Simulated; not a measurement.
# AlH₅O₂Si: one molecule under many settings, part 2 of 2

Gaussian basis; the settings change from run to run. The steps go on from the part before.

## 7. PBE/cc-pVTZ

Set apart from the defaults: D4 dispersion, high accuracy.

Input file in.yaml:

```yaml
crystal:
  periodic: [false, false, false]
  atoms:
    - {symbol: O, position_ang: [-0.378473, 1.572664, -1.091077]}
    - {symbol: Si, position_ang: [0.581388, 0.605175, -0.150200]}
    - {symbol: O, position_ang: [1.642681, -0.307796, -1.034927]}
    - {symbol: Al, position_ang: [-0.817129, -0.855754, 1.284986]}
    - {symbol: H, position_ang: [-1.108895, 1.166391, -1.558682]}
    - {symbol: H, position_ang: [1.455028, 1.565690, 0.564378]}
    - {symbol: H, position_ang: [1.304128, -1.079470, -1.490047]}
    - {symbol: H, position_ang: [-1.780773, -1.919705, 0.584997]}
    - {symbol: H, position_ang: [-0.809554, -0.793595, 2.873471]}
basis:
  gaussian: {orbitals: cc-pVTZ}
hamiltonian: {xc: {name: PBE}, dispersion: d4}
accuracy: high
output: {forces: true}
```

Command:

```
> dft run in.yaml --threads 2 --pin off --events-out ev --progress --plain --max-ram 4352MiB
```

The log of the run (excerpt; [...] marks lines left out):

```text
Functional definition: PBE
  name "PBE"
  cite "Perdew, Burke & Ernzerhof, Phys. Rev. Lett. 77, 3865 (1996) doi:10.1103/PhysRevLett.77.3865"
  parent pbe
[...]
3470 factors; integrals over basis functions are off by at most 1.0e-8 eV
[...]
mean field -18641.60964784 eV, -685.0665188213 hartree, gradient 5.1e-8 eV, S^2 0.000000; 0 other end points of the search recorded, 0 dependent functions left out
[...]
reference -18641.60965235 eV, -685.0665189870 hartree; 24, 24 occupied and 174, 174 virtual orbitals, 3470 factors
Total energy: -18641.77643056 eV, -685.0726479730 hartree
Atom 0 at    -0.378473     1.572664    -1.091077 Å, force    -0.057092     0.703906    -0.178453 eV/Å
Atom 1 at     0.581388     0.605175    -0.150200 Å, force    -0.204641    -0.201035     0.637869 eV/Å
Atom 2 at     1.642681    -0.307796    -1.034927 Å, force     0.711192    -0.010472    -0.158020 eV/Å
Atom 3 at    -0.817129    -0.855754     1.284986 Å, force     0.075060     0.078650    -0.071053 eV/Å
Atom 4 at    -1.108895     1.166391    -1.558682 Å, force    -0.367419    -0.219962    -0.217272 eV/Å
Atom 5 at     1.455028     1.565690     0.564378 Å, force     0.144342     0.157903     0.084949 eV/Å
Atom 6 at     1.304128    -1.079470    -1.490047 Å, force    -0.186378    -0.388689    -0.211428 eV/Å
Atom 7 at    -1.780773    -1.919705     0.584997 Å, force    -0.104144    -0.114346    -0.060899 eV/Å
Atom 8 at    -0.809554    -0.793595     2.873471 Å, force    -0.010919    -0.005955     0.174307 eV/Å
Dipole moment:    -0.280777    -0.307831    -0.192591 e Å
```

Run time: 15 s. Hardware: 2 threads of AMD EPYC 7B13, shared host; peak memory 0.91 GiB.

Largest force 0.729 eV/Å, dipole 2.20 D.

## 8. B97M-V/def2-mTZVP

Options: high accuracy.

in.yaml: that of step 7 with these lines changed.

```diff
@@ -13,5 +13,4 @@
 basis:
-  gaussian: {orbitals: cc-pVTZ}
-hamiltonian: {xc: {name: PBE}, dispersion: d4}
+  gaussian: {orbitals: def2-mTZVP}
+hamiltonian: {xc: {name: B97M-V}}
 accuracy: high
-output: {forces: true}
```

Launched as before.

The log of the run (excerpt; [...] marks lines left out):

```text
Functional definition: B97M-V
  name "B97M-V"
  cite "Mardirossian & Head-Gordon, J. Chem. Phys. 142, 074111 (2015) doi:10.1063/1.4907719"
  cite "Becke, J. Chem. Phys. 107, 8554 (1997) doi:10.1063/1.475007"
  cite "Vydrov & Van Voorhis, J. Chem. Phys. 133, 244103 (2010) doi:10.1063/1.3521275"
  # Of w^i u^j: cxij and so on, Table III.
[...]
  gx(w, u) = cx00 + cx01*u + cx02*u^2 + (cx10 + cx11*u)*w
  gss(w, u) = css00 + css02*u^2 + css10*w + (css32*w^3 + css42*w^4)*u^2
  gos(w, u) = cos00 + cos01*u + cos03*u^3 + cos10*w + cos32*w^3*u^2
[...]
      + integral(e_c_pw_mod_opposite_spin*gos(b97_w_opposite, b97_u_opposite)) + vv10(b, c)
2122 factors; integrals over basis functions are off by at most 3.7e-9 eV
[...]
mean field -18648.71469198 eV, -685.3276243774 hartree, gradient 2.2e-8 eV, S^2 0.000000; 0 other end points of the search recorded, 0 dependent functions left out
reference -18648.71469898 eV, -685.3276246346 hartree; 24, 24 occupied and 83, 83 virtual orbitals, 2122 factors
Total energy: -18648.71469898 eV, -685.3276246346 hartree
```

Run time: 22 s. Hardware: 2 threads of AMD EPYC 7B13, shared host; peak memory 0.58 GiB.

## 9. B3LYP/6-31G*

Options: a grid of angular degree 23, the search for lower states set to full.

in.yaml: that of step 8 with these lines changed.

```diff
@@ -13,4 +13,5 @@
 basis:
-  gaussian: {orbitals: def2-mTZVP}
-hamiltonian: {xc: {name: B97M-V}}
-accuracy: high
+  gaussian: {orbitals: "6-31G*", final_grid: {core_spheres: 8, valence_spheres: 7, degree: 23}}
+hamiltonian: {xc: {name: B3LYP}}
+scf: {lower_state_search: full}
+output: {forces: true}
```

The command is unchanged.

The log of the run (excerpt; [...] marks lines left out):

```text
Functional definition: B3LYP
  name "B3LYP"
  cite "Stephens, Devlin, Chabalowski & Frisch, J. Phys. Chem. 98, 11623 (1994) doi:10.1021/j100096a001"
  cite "Becke, Phys. Rev. A 38, 3098 (1988) doi:10.1103/PhysRevA.38.3098"
  cite "Lee, Yang & Parr, Phys. Rev. B 37, 785 (1988) doi:10.1103/PhysRevB.37.785"
  cite "Vosko, Wilk & Nusair, Can. J. Phys. 58, 1200 (1980) doi:10.1139/p80-159"
[...]
740 factors; integrals over basis functions are off by at most 6.1e-4 eV
[...]
mean field -18651.47062357 eV, -685.4289029954 hartree, gradient 2.5e-5 eV, S^2 0.000000; 0 other end points of the search recorded, 0 dependent functions left out
[...]
reference -18651.47091669 eV, -685.4289137672 hartree; 24, 24 occupied and 54, 54 virtual orbitals, 740 factors
Total energy: -18651.47091669 eV, -685.4289137672 hartree
Atom 0 at    -0.378473     1.572664    -1.091077 Å, force    -0.028106     0.602905    -0.078002 eV/Å
Atom 1 at     0.581388     0.605175    -0.150200 Å, force    -0.076298    -0.066149     0.527544 eV/Å
Atom 2 at     1.642681    -0.307796    -1.034927 Å, force     0.605334     0.013867    -0.061295 eV/Å
Atom 3 at    -0.817129    -0.855754     1.284986 Å, force     0.048044     0.051240    -0.011112 eV/Å
Atom 4 at    -1.108895     1.166391    -1.558682 Å, force    -0.333605    -0.199671    -0.220535 eV/Å
Atom 5 at     1.455028     1.565690     0.564378 Å, force    -0.005210    -0.005027     0.014075 eV/Å
Atom 6 at     1.304128    -1.079470    -1.490047 Å, force    -0.168394    -0.353702    -0.215229 eV/Å
Atom 7 at    -1.780773    -1.919705     0.584997 Å, force    -0.034269    -0.037225    -0.011177 eV/Å
Atom 8 at    -0.809554    -0.793595     2.873471 Å, force    -0.007498    -0.006237     0.055731 eV/Å
Dipole moment:    -0.349883    -0.381365    -0.165772 e Å
```

Wall time 1.2 s (2 threads of AMD EPYC 7B13, shared host).

Largest force 0.609 eV/Å, dipole 2.61 D.

## 10. B3LYP5/x2c-TZVPPall

Options: charge -1, multiplicity 2, atoms shaken by 0.15 Å, density fitting with def2-universal-jkfit, the search for lower states set to off.

Input file in.yaml:

```yaml
crystal:
  periodic: [false, false, false]
  atoms:
    - {symbol: O, position_ang: [-0.301818, 1.488964, -1.171202]}
    - {symbol: Si, position_ang: [0.844666, 0.515897, -0.204887]}
    - {symbol: O, position_ang: [1.575120, -0.136177, -1.179056]}
    - {symbol: Al, position_ang: [-0.800956, -0.982386, 1.359428]}
    - {symbol: H, position_ang: [-0.948064, 1.341487, -1.681226]}
    - {symbol: H, position_ang: [1.809391, 1.777560, 0.711874]}
    - {symbol: H, position_ang: [0.892635, -1.109003, -1.463144]}
    - {symbol: H, position_ang: [-2.046849, -1.743825, 0.645548]}
    - {symbol: H, position_ang: [-0.965499, -0.827320, 2.598756]}
basis:
  gaussian: {orbitals: x2c-TZVPPall, fitting: {mean_field: def2-universal-jkfit}}
total_charge: -1
magnetization: {spin_polarized: true, initial_magnetization: 1}
hamiltonian: {xc: {name: B3LYP5}}
scf: {lower_state_search: off}
output: {forces: true}
```

Same command.

The log of the run (excerpt; [...] marks lines left out):

```text
Functional definition: B3LYP5
  name "B3LYP5"
  cite "Stephens, Devlin, Chabalowski & Frisch, J. Phys. Chem. 98, 11623 (1994) doi:10.1021/j100096a001"
  cite "Becke, Phys. Rev. A 38, 3098 (1988) doi:10.1103/PhysRevA.38.3098"
  cite "Lee, Yang & Parr, Phys. Rev. B 37, 785 (1988) doi:10.1103/PhysRevB.37.785"
  cite "Vosko, Wilk & Nusair, Can. J. Phys. 58, 1200 (1980) doi:10.1139/p80-159"
[...]
500 factors; integrals over basis functions are off by at most 1.2e0 eV
[...]
mean field -18676.87191772 eV, -686.3623833377 hartree, gradient 4.0e-6 eV, S^2 0.753292; 0 other end points of the search recorded, 0 dependent functions left out
[...]
reference -18676.87221478 eV, -686.3623942543 hartree; 25, 24 occupied and 191, 192 virtual orbitals, 500 factors
Total energy: -18676.87221478 eV, -686.3623942543 hartree
Relativity: scalar
Atom 0 at    -0.301818     1.488964    -1.171202 Å, force     8.590797     2.264052     6.978705 eV/Å
Atom 1 at     0.844666     0.515897    -0.204887 Å, force   -10.918749     9.812508    12.547129 eV/Å
Atom 2 at     1.575120    -0.136177    -1.179056 Å, force     7.602848   -11.339977   -12.475307 eV/Å
Atom 3 at    -0.800956    -0.982386     1.359428 Å, force     1.823585    -0.704499    -9.276283 eV/Å
Atom 4 at    -0.948064     1.341487    -1.681226 Å, force    -7.433693    -2.303068    -5.668770 eV/Å
Atom 5 at     1.809391     1.777560     0.711874 Å, force    -1.118931    -1.584425    -1.477216 eV/Å
Atom 6 at     0.892635    -1.109003    -1.463144 Å, force     2.347892     2.603851     0.875491 eV/Å
Atom 7 at    -2.046849    -1.743825     0.645548 Å, force    -0.009408     0.208294    -0.092960 eV/Å
Atom 8 at    -0.965499    -0.827320     2.598756 Å, force    -0.884342     1.043264     8.589210 eV/Å
Dipole moment:     0.154087     0.158168    -0.590284 e Å
Checks for a lower state left out: stability, starts, cluster_reference, orbital_swaps, neighbouring_geometries, increment
```

Run time: 4.6 s. Hardware: 2 threads of AMD EPYC 7B13, shared host.

Largest force 19.312 eV/Å, ⟨S²⟩ 0.753.

## 11. The runs in one table

```csv
level,charge,multiplicity,geometry,functions,energy (eV),time
r2SCAN50/cc-pVTZ-DK,0,3,"relaxed, point charge",198,-18677.112,2.6 min
PBE0/aug-pcseg-2,0,1,relaxed,307,-18643.748,46 s
B2PLYP/aug-cc-pVTZ,0,1,relaxed,307,-18645.277,15 s
PBE/pcseg-2,0,1,scaled,198,-18635.958,8.5 s
revPBE/6-31++G**,0,3,relaxed,114,-18644.040,4.3 s
PBE/cc-pVTZ,0,1,relaxed,198,-18641.776,15 s
B97M-V/def2-mTZVP,0,1,relaxed,107,-18648.715,22 s
B3LYP/6-31G*,0,1,relaxed,78,-18651.471,1.2 s
B3LYP5/x2c-TZVPPall,-1,2,shaken,216,-18676.872,4.6 s
```

## 12. Outcome

This closing draws on all 2 parts.

```
                                         quantity                         value
                                             runs                             9
                                         quickest           B3LYP/6-31G*, 1.2 s
                                          slowest  r2SCAN50/cc-pVTZ-DK, 2.6 min
spread of total energies, same state and geometry                        9.7 eV
                  dipole, same state and geometry                2.20 to 2.61 D
```

In words: Run time spans a factor of 130, from B3LYP/6-31G* to r2SCAN50/cc-pVTZ-DK. The jobs differ in tasks and options as well as level. The totals spread over 10 eV; they can't be compared across methods or bases. At the PBE0-D4/def2-TZVP geometry and in the same state, runs without warnings or point charges leave forces up to 0.73 eV/Å (PBE/cc-pVTZ). At that geometry and state the dipole changes by 18 % between the lowest and highest value.
